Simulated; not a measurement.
**CuI: response to strain**

Aim: deform CuI (equal xx and yy strain of +2 %) and compute stress, forces and field gradients with LAPW, PAW and all-electron datasets made for the crystal.

Computed with an electronic-structure code (DFT LDA, scalar-relativistic, unless a step's input says otherwise).

### Step 1. The structure to begin with

The structure is hexagonal, space group P6_3mc (No. 186). Conventional cell: a = 4.310 Å, b = 4.310 Å, c = 7.090 Å, α = 90.00°, β = 90.00°, γ = 120.00°. Cu (site symmetry 3m) has 4 I at 2.62 to 2.73 Å in its first shell of neighbours. Around I (site symmetry 3m) lie 4 Cu at 2.62 to 2.73 Å.

Structure file:

```
CELL_PARAMETERS angstrom
4.31000 0.00000 0.00000
-2.15500 3.73257 0.00000
0.00000 0.00000 7.09000
ATOMIC_POSITIONS crystal
Cu 0.33333 0.66667 0.00000
Cu 0.66667 0.33333 0.50000
I 0.33333 0.66667 0.38500
I 0.66667 0.33333 0.88500
```

Atoms are numbered in the order of the input: Cu1, Cu2, I3, I4.

### Step 2. The deformed structure

Space group P6_3mc before, P6_3mc after.

### Step 3. Full-potential LAPW

input.yaml

```yaml
crystal:
  lattice:
    - [4.3962002251, 0.0, 0.0]
    - [-2.1981001126, 3.807221075, 0.0]
    - [0.0, 0.0, 7.09]
  atoms:
    - { symbol: Cu, position: [0.3333333333, 0.6666666667, 0.0] }
    - { symbol: Cu, position: [0.6666666667, 0.3333333333, 0.5] }
    - { symbol: I, position: [0.3333333333, 0.6666666667, 0.385] }
    - { symbol: I, position: [0.6666666667, 0.3333333333, 0.885] }
kpoints:
  mp_grid: { grid: [10, 10, 5] }
  band_path:
    path:
      - [0.0, 0.0, 0.0]
      - [0.5, 0.0, 0.0]
      - [0.3333333333, 0.3333333333, 0.0]
      - [0.0, 0.0, 0.0]
      - [0.0, 0.0, 0.5]
      - [0.5, 0.0, 0.5]
      - [0.3333333333, 0.3333333333, 0.5]
      - [0.0, 0.0, 0.5]
      - [0.5, 0.0, 0.5]
    npoints: 5
scf:
  occupations: { method: fermi_dirac, width: 0.05 }
hamiltonian:
  xc: lda
  pseudopotentials: { kind: all_electron, lapw: { basis_error: 0.0005 } }
output:
  forces: true
  stress: true
  eigenvalues: true
```

Launch:

```bash
$ dft run input.yaml --threads 1 --pin off --max-ram 4096MiB --backend cpu --events-out ev --progress --plain --runs-dir out
```

The log of the run, cut to the lines that bear on the results:

```text
LAPW: plane waves up to 8.784 Å⁻¹, error target 5.0e-4 eV per atom; small_component_spin mean_spin; Cu in spheres of 1.321 Å, 19 of its electrons in bands, Dirac shells []; I in spheres of 1.345 Å, 25 of its electrons in bands, Dirac shells []
[...]
Pseudopotentials: kind: all_electron
Pseudopotential: Cu, LAPW, valence charge 19, Koelling and Harmon's equation, gaussian nucleus
Pseudopotential: I, LAPW, valence charge 25, Koelling and Harmon's equation, gaussian nucleus
Functional definition: SPW92
[...]
Crystal: 4 atoms, lattice volume = 118.668 Å³
Basis set: ecut = 293.96342935936957 eV, 1387 PW (Γ), exchange–correlation at level 2
Bands: 53, of which v1, the nominal top of the filled ones, is band 44 counted from 1 (43 counted from 0)
Symmetry: 12 space group operations
Space group: P63mc (ITA 186), of the structure as read, at distance tolerance 4.9e-5 Å
k-points: 42 of 500 (time reversal used)
[...]
SCF iter   1: F=—  HF=-476900.350123 eV  |F-HF|=—  |Δ(HF+E_count)|=         —  Δρ=1.51e-2  dr2=2.41e-1  ethr=2.72e-4  ⟨swp⟩=2.9  Hψ=14981  notcnv=0
[...]
the basis was enlarged: its passes take 255.5 KiB over the memory plan, 1 of 1 planned eigensolver slots
[...]
SCF iter  11: F=-476899.900704 eV  HF=-476899.900704 eV  |F-HF|=1.54e-8  |Δ(HF+E_count)|=   1.13e-8  Δρ=7.74e-7  dr2=1.25e-9  ethr=1.02e-11  ⟨swp⟩=3.0  Hψ=6556  notcnv=0
[...]
NSCF: frozen V_eff on 41 k-points
SCF converged after 11 iterations
Free energy (F): -476899.900704 eV
[...]
E sigma→0 (E₀):  -476899.900702 eV
Entropy (-TS):   -0.000002 eV (-0.001 meV/atom)
Fermi energy:    8.424275 eV
[...]
--- Forces (eV/Å), atoms counted from 1 ---
  atom   1  Cu     0.00000000     0.00000000     0.07454499
  atom   2  Cu    -0.00000000    -0.00000000     0.07454499
  atom   3  I      0.00000000     0.00000000    -0.07454613
  atom   4  I     -0.00000000    -0.00000000    -0.07454613
[...]
--- Stress (GPa, compression-positive) ---
       -6.236341      -0.000000       0.000000
       -0.000000      -6.236341       0.000000
        0.000000       0.000000      -5.602053
  P = ⅓ Tr σ = -6.0249 GPa (-60.249 kbar)
--- Band table (eV; the first three rows and the last of 42) ---
[...]
```

Wall time 3.7 min (1 thread of Arm Neoverse V1, shared host); peak memory 0.65 GiB.

Result: pressure -6.02 GPa; gap 0.84 eV, direct at Γ; largest force 0.075 eV/Å.

### Step 4. PAW with frozen cores

input.yaml

```yaml
crystal:
  lattice:
    - [4.3962002251, 0.0, 0.0]
    - [-2.1981001126, 3.807221075, 0.0]
    - [0.0, 0.0, 7.09]
  atoms:
    - { symbol: Cu, position: [0.3333333333, 0.6666666667, 0.0] }
    - { symbol: Cu, position: [0.6666666667, 0.3333333333, 0.5] }
    - { symbol: I, position: [0.3333333333, 0.6666666667, 0.385] }
    - { symbol: I, position: [0.6666666667, 0.3333333333, 0.885] }
kpoints:
  mp_grid: { grid: [10, 10, 5] }
scf:
  occupations: { method: fermi_dirac, width: 0.05 }
hamiltonian:
  xc: lda
  pseudopotentials: { kind: paw }
output:
  forces: true
  stress: true
  eigenvalues: true
  efg: { contact_densities: true }
```

Launch:

```bash
$ dft run input.yaml --threads 1 --pin off --max-ram 4096MiB --backend cpu --events-out ev --progress --plain --runs-dir out
```

The log of the run, cut to the lines that bear on the results:

```text
I: output.efg is read without spin–orbit coupling, which moves field gradients at and beside such atoms by some per cent and up to a factor of two; PAW files take it under magnetization.noncollinear and magnetization.spin_orbit
[...]
Pseudopotentials: kind: paw
Pseudopotential: Cu, paw, valence charge 19, recommended cutoff 420 eV (normal)
Pseudopotential: I, paw, valence charge 17, recommended cutoff 420 eV (normal)
[... 1 set-up line as earlier in the session ...]
[...]
Crystal: 4 atoms, lattice volume = 118.668 Å³
Basis set: ecut = 420 eV, 2321 PW (Γ)
Bands: 44, of which v1, the nominal top of the filled ones, is band 36 counted from 1 (35 counted from 0)
[... 2 set-up lines as earlier in the session ...]
k-points: 42 of 500 (time reversal used)
[...]
--- Stress (GPa, compression-positive) ---
       -6.242335      -0.000000       0.000000
       -0.000000      -6.242335       0.000000
        0.000000       0.000000      -5.607370
  P = ⅓ Tr σ = -6.0307 GPa (-60.307 kbar)
--- PAW observables at the nuclei: V_zz in 10²¹ V/m², potentials from the cell's mean, atoms counted from 1 ---
  atom   1  Cu V_zz =    +0.308926   η = 0.0000   by run symmetry: allowed
            electrostatic potential = -3754.130553 V   contact ρ = 146760.516809 e/Å³
  atom   2  Cu V_zz =    +0.308926   η = 0.0000   by run symmetry: allowed
            electrostatic potential = -3754.130553 V   contact ρ = 146760.516809 e/Å³
  atom   3  I  V_zz =    -3.658903   η = 0.0000   by run symmetry: allowed
            electrostatic potential = -8886.681988 V   contact ρ = 1597651.310098 e/Å³
  atom   4  I  V_zz =    -3.658903   η = 0.0000   by run symmetry: allowed
            electrostatic potential = -8886.681988 V   contact ρ = 1597651.310098 e/Å³
--- Band table (eV; the first three rows and the last of 42) ---
[...]
```

Wall time 25 s (1 thread of Arm Neoverse V1, shared host); peak memory 0.44 GiB.

In short: pressure -6.03 GPa; gap on the k mesh 0.83 eV; largest force 0.075 eV/Å; Vzz Cu1 0.31 (η = 0.00), I3 -3.66 (η = 0.00) (10²¹ V/m²).

### Step 5. All-electron PAW on datasets made for the crystal

input.yaml, as its differences from that of step 4:

```diff
@@ -16,3 +16,3 @@
   xc: lda
-  pseudopotentials: { kind: paw }
+  pseudopotentials: { kind: all_electron, datasets: crystal }
 output:
```

Launch:

```bash
$ dft run input.yaml --threads 1 --pin off --max-ram 4096MiB --backend cpu --events-out ev --progress --plain --runs-dir out
```

The log of the run:

```text
hamiltonian.pseudopotentials.datasets: crystal makes datasets for this crystal and solves the spheres of its atoms anew in each pass: cutoff 220.0 eV, the density's 880.0 eV; for an error of 0.50 meV an atom under PBE, 2.0 meV for the cell; an energy difference from a run of another recipe may be off by several times the error for the cell, under r2SCAN by more, where some 0.1 meV an atom stays at smaller errors; Cu in spheres of 1.376 Å, 11 of its electrons in bands, 8 on its site; I in spheres of 1.286 Å, 7 of its electrons in bands, 10 on its site; only band paths and densities of states list, in semicore columns, the levels of the semicore shells that are solved separately: 3s of Cu, 3p of Cu, 4d of I
I: output.efg is read without spin–orbit coupling, which moves field gradients at and beside such atoms by some per cent and up to a factor of two; PAW files take it under magnetization.noncollinear and magnetization.spin_orbit
Engine: dft
[... 1 set-up line as earlier in the session ...]
Pseudopotential: Cu, paw, valence charge 19, recommended cutoff 220 eV (normal), Koelling and Harmon's equation, gaussian nucleus
Pseudopotential: I, paw, valence charge 17, recommended cutoff 220 eV (normal), Koelling and Harmon's equation, gaussian nucleus
[... 1 set-up line as earlier in the session ...]
  exchange = slater_x
  correlation = pw_c
Crystal: 4 atoms, lattice volume = 118.668 Å³
Basis set: ecut = 220 eV, 881 PW (Γ)
Bands: 22, of which v1, the nominal top of the filled ones, is band 18 counted from 1 (17 counted from 0)
[... 2 set-up lines as earlier in the session ...]
k-points: 42 of 500 (time reversal used)
Non-local potential: Cu, projectors of the file, l = 0: 1, l = 1: 1, l = 2: 2
Non-local potential: I, projectors of the file, l = 0: 1, l = 1: 1
PAW form: soft (Blöchl's): semilocal exchange-correlation on the pseudo side does not see the compensation charge
PAW one-centre angular grid: Cu, 590 points (default); XC on its mesh's 1925 points in the sphere
PAW one-centre angular grid: I, 110 points (default); XC on its mesh's 1835 points in the sphere
Initial density: superposition of atomic densities (neutral atoms: chi_scale 0, normalization atom)
Initial wavefunctions: pseudopotential atomic-orbital guess
Functional: x = slater, c = lda
iter 1 solved again at ethr=7.20e-3 eV; its pass at ethr=1.00e-1 eV (dr2=2.59e0 eV) is discarded
SCF iter   1: F=—  HF=-476900.448561 eV  |F-HF|=—  |Δ(HF+E_count)|=         —  Δρ=3.89e-2  dr2=1.77e0  ethr=7.20e-3  ⟨swp⟩=4.5  Hψ=5313  notcnv=0
preconditioner: auto → Resta (q_TF=auto, 2.236 Å⁻¹)  ε∞=10.2  [insulator: Δε(μ)=0.577 eV  Ē_g=6.761 eV  σ=0.050 eV  W_gap=0.56  n_scr=22 (ndim 8)  ℏωp=20.5 eV  f_vac=0.030  D(μ)=0.06/eV (n_scr^D=0)  ε∞_Penn≈10.2]
SCF iter   2: F=—  HF=-476900.407999 eV  |F-HF|=—  |Δ(HF+E_count)|=   4.06e-2  Δρ=1.55e-2  dr2=3.18e-1  ethr=4.92e-3  ⟨swp⟩=4.0  Hψ=2740  notcnv=0  defer=2
SCF iter   3: F=—  HF=-476899.952667 eV  |F-HF|=—  |Δ(HF+E_count)|=   4.55e-1  Δρ=1.20e-2  dr2=1.60e-1  ethr=8.83e-4  ⟨swp⟩=4.2  Hψ=2933  notcnv=0  defer=2
iter 4 solved again at ethr=2.27e-5 eV; its pass at ethr=4.44e-4 eV (dr2=8.17e-3 eV) is discarded
SCF iter   4: F=—  HF=-476899.899461 eV  |F-HF|=—  |Δ(HF+E_count)|=   5.32e-2  Δρ=2.47e-3  dr2=7.45e-3  ethr=2.27e-5  ⟨swp⟩=3.0  Hψ=4252  notcnv=0
eigensolver tolerance schedule: the retry pair's looser diagonalisation over-reported the residual by 0.10 of it (diagonalisation noise at 0.10 of the residual, at the tolerance the schedule requests for it); recorded, not acted on — ethr = c·dr2/N_el stays at c = 1.0e-1
SCF iter   5: F=—  HF=-476899.899755 eV  |F-HF|=—  |Δ(HF+E_count)|=   2.94e-4  Δρ=1.17e-3  dr2=1.85e-3  ethr=2.07e-5  ⟨swp⟩=3.0  Hψ=1841  notcnv=0
SCF iter   6: F=—  HF=-476899.901434 eV  |F-HF|=—  |Δ(HF+E_count)|=   1.68e-3  Δρ=6.19e-4  dr2=6.46e-4  ethr=5.15e-6  ⟨swp⟩=3.0  Hψ=2399  notcnv=0  defer=2
SCF iter   7: F=—  HF=-476899.901350 eV  |F-HF|=—  |Δ(HF+E_count)|=   8.34e-5  Δρ=2.05e-4  dr2=1.06e-4  ethr=1.80e-6  ⟨swp⟩=2.7  Hψ=1747  notcnv=0
SCF iter   8: F=—  HF=-476899.901340 eV  |F-HF|=—  |Δ(HF+E_count)|=   9.71e-6  Δρ=7.26e-5  dr2=1.73e-5  ethr=2.93e-7  ⟨swp⟩=3.0  Hψ=1971  notcnv=0
SCF iter   9: F=—  HF=-476899.901353 eV  |F-HF|=—  |Δ(HF+E_count)|=   1.22e-5  Δρ=9.83e-5  dr2=1.17e-5  ethr=4.80e-8  ⟨swp⟩=4.0  Hψ=2519  notcnv=0
SCF iter  10: F=—  HF=-476899.901348 eV  |F-HF|=—  |Δ(HF+E_count)|=   4.47e-6  Δρ=1.50e-5  dr2=3.32e-7  ethr=3.24e-8  ⟨swp⟩=3.0  Hψ=2104  notcnv=0
SCF iter  11: F=-476899.901348 eV  HF=-476899.901348 eV  |F-HF|=1.19e-8  |Δ(HF+E_count)|=   4.13e-9  Δρ=2.78e-6  dr2=1.49e-8  ethr=9.23e-10  ⟨swp⟩=3.8  Hψ=2217  notcnv=0
SCF 1 converged in 11 iterations: F = -476899.901343 eV  dr2 = 1.49e-8
  Residual-converged pass: ⟨swp⟩=4.1  Hψ=2970  notcnv=0  max |occ|·‖R‖ = 6.2e-6 eV (tolerance 6.7e-6 eV)  dr2=1.38e-8  dr2_onsite=1.56e-8  max |Δocc| = 8.7e-12
SCF converged after 11 iterations
Free energy (F): -476899.901343 eV
Harris-Foulkes:  -476899.901343 eV  (|F-HF|=1.19e-8)
Internal energy: -476899.901341 eV  (E = F + TS)
E sigma→0 (E₀):  -476899.901342 eV
Entropy (-TS):   -0.000002 eV (-0.001 meV/atom)
Past the cutoff: the bands carry plane waves up to 1.75 times it, of which those up to 1.5 times it add -0.000425 eV an atom, each by itself; the spheres take 0.000512 eV an atom off the energy for waves past 1.75 times it
By the cutoff:   a pressure is off by up to 0.008 GPa (1.2 times the spheres' own share and the shells' term, over an atom's volume, and 0.004 GPa: a bound that held against runs at twice the plane waves)
Past the cutoffs: a stress includes 0.0046 GPa for waves and charges beyond them, in addition to the slope of what the spheres take
In the spheres:  the bands' charges fall short by 1.2e-6 e at most (sound up to 1e-3), those of shells solved beside the bands by 2.9e-7 e (sound up to 5e-4)
Fermi energy:    8.424245 eV
--- Per-component energies (eV) ---
  The terms above E_closure are by the made datasets' own strengths, without shells solved beside the bands.
--- Forces (eV/Å), atoms counted from 1 ---
  atom   1  Cu     0.00000000     0.00000000     0.07459988
  atom   2  Cu    -0.00000000    -0.00000000     0.07459988
  atom   3  I      0.00000000    -0.00000000    -0.07460247
  atom   4  I      0.00000000    -0.00000000    -0.07460247
  max |Σ_I F_I| component: 5.19e-6 eV/Å
--- Stress (GPa, compression-positive) ---
       -6.237654      -0.000000       0.000000
       -0.000000      -6.237654       0.000000
        0.000000       0.000000      -5.603807
  P = ⅓ Tr σ = -6.0264 GPa (-60.264 kbar)
  It holds what live shells' own plane waves past their cutoff add
--- PAW observables at the nuclei: V_zz in 10²¹ V/m², potentials from the cell's mean, atoms counted from 1 ---
  atom   1  Cu V_zz =    +0.294396   η = 0.0000   by run symmetry: allowed
            electrostatic potential = -3751.100654 V   contact ρ = 146829.734332 e/Å³
  atom   2  Cu V_zz =    +0.294396   η = 0.0000   by run symmetry: allowed
            electrostatic potential = -3751.100654 V   contact ρ = 146829.734332 e/Å³
  atom   3  I  V_zz =    -3.686576   η = 0.0000   by run symmetry: allowed
            electrostatic potential = -8882.391069 V   contact ρ = 1597421.626519 e/Å³
  atom   4  I  V_zz =    -3.686576   η = 0.0000   by run symmetry: allowed
            electrostatic potential = -8882.391069 V   contact ρ = 1597421.626519 e/Å³
--- Band table (eV; the first three rows and the last of 42) ---
  k-point 0: bands = ["-5.7761", "-5.2994", "2.8436", "4.5087", "4.5087", "4.5658", "4.5658", "4.7364", "6.2422", "6.2422", "6.3441", "6.3441", "6.3919", "7.3791", "7.3791", "7.8515", "7.9602", "7.9602", "8.7956", "9.6369"]
  k-point 1: bands = ["-5.7348", "-5.3497", "3.0009", "4.5125", "4.5125", "4.5230", "4.5587", "4.5587", "6.2551", "6.2551", "6.3382", "6.3382", "6.4694", "7.4274", "7.4274", "7.4542", "7.8976", "7.8976", "9.3578", "9.7098"]
  k-point 2: bands = ["-5.6227", "-5.4760", "3.4292", "4.0045", "4.5241", "4.5241", "4.5417", "4.5417", "6.2863", "6.2863", "6.3184", "6.3184", "6.6839", "7.0074", "7.5613", "7.5613", "7.7408", "7.7408", "9.8908", "9.9205"]
  k-point 41: bands = ["-5.2080", "-5.1878", "2.9419", "2.9671", "3.8421", "3.9867", "4.6635", "4.7185", "6.1883", "6.2122", "6.3239", "6.3370", "6.4545", "6.4625", "6.5523", "6.6468", "6.9741", "7.0621", "11.1594", "11.3139"]
```

It took 30 s on 1 thread of Arm Neoverse V1, shared host; peak memory 0.69 GiB.

Result: pressure -6.03 GPa; gap on the k mesh 0.84 eV; largest force 0.075 eV/Å; Vzz Cu1 0.29 (η = 0.00), I3 -3.69 (η = 0.00) (10²¹ V/m²).

### Step 6. Side by side

Stress (GPa, compression positive):

| method | xx | yy | zz | yz | xz | xy |
| --- | --- | --- | --- | --- | --- | --- |
| LAPW | -6.24 | -6.24 | -5.60 | 0.00 | 0.00 | 0.00 |
| PAW | -6.24 | -6.24 | -5.61 | 0.00 | 0.00 | 0.00 |
| crystal datasets | -6.24 | -6.24 | -5.60 | 0.00 | 0.00 | 0.00 |

Forces (eV/Å):

| atom | LAPW x | LAPW y | LAPW z | PAW x | PAW y | PAW z | crystal datasets x | crystal datasets y | crystal datasets z |
| --- | --- | --- | --- | --- | --- | --- | --- | --- | --- |
| Cu1 | 0.000 | 0.000 | 0.075 | 0.000 | 0.000 | 0.075 | 0.000 | 0.000 | 0.075 |
| Cu2 | 0.000 | 0.000 | 0.075 | 0.000 | 0.000 | 0.075 | 0.000 | 0.000 | 0.075 |
| I3 | 0.000 | 0.000 | -0.075 | 0.000 | 0.000 | -0.075 | 0.000 | 0.000 | -0.075 |
| I4 | 0.000 | 0.000 | -0.075 | 0.000 | 0.000 | -0.075 | 0.000 | 0.000 | -0.075 |

| method | pressure (GPa) | gap on the k mesh (eV) | largest force (eV/Å) | Vzz Cu1 (10²¹ V/m²) | Vzz I3 (10²¹ V/m²) | SCF cycles, by the record's count |
| --- | --- | --- | --- | --- | --- | --- |
| LAPW | -6.02 | 0.84 | 0.075 | – | – | 11 |
| PAW | -6.03 | 0.83 | 0.075 | 0.31 | -3.66 | 8 |
| crystal datasets | -6.03 | 0.84 | 0.075 | 0.29 | -3.69 | 11 |

### Step 7. Results

```
                                 quantity                                              value
                                 pressure  LAPW -6.02, PAW -6.03, crystal datasets -6.03 GPa
largest shear or deviatoric stress (LAPW)                                           0.42 GPa
```

**Reading.** The largest part of the stress beyond the pressure is 0.42 GPa in size, in the zz component; the atoms are carried along and not relaxed. No run of the undeformed cell stands beside it, so pressure and stress hold what the given cell had before the change, as far as its symmetry allows. PAW: stress within 0.01 GPa of LAPW, forces within 1 meV/Å. Crystal datasets: stress within 0.01 GPa of LAPW, forces within 1 meV/Å. Spin-orbit coupling is left out, though the cell holds I; in elements this heavy it can shift bands and gaps by tenths of an eV.
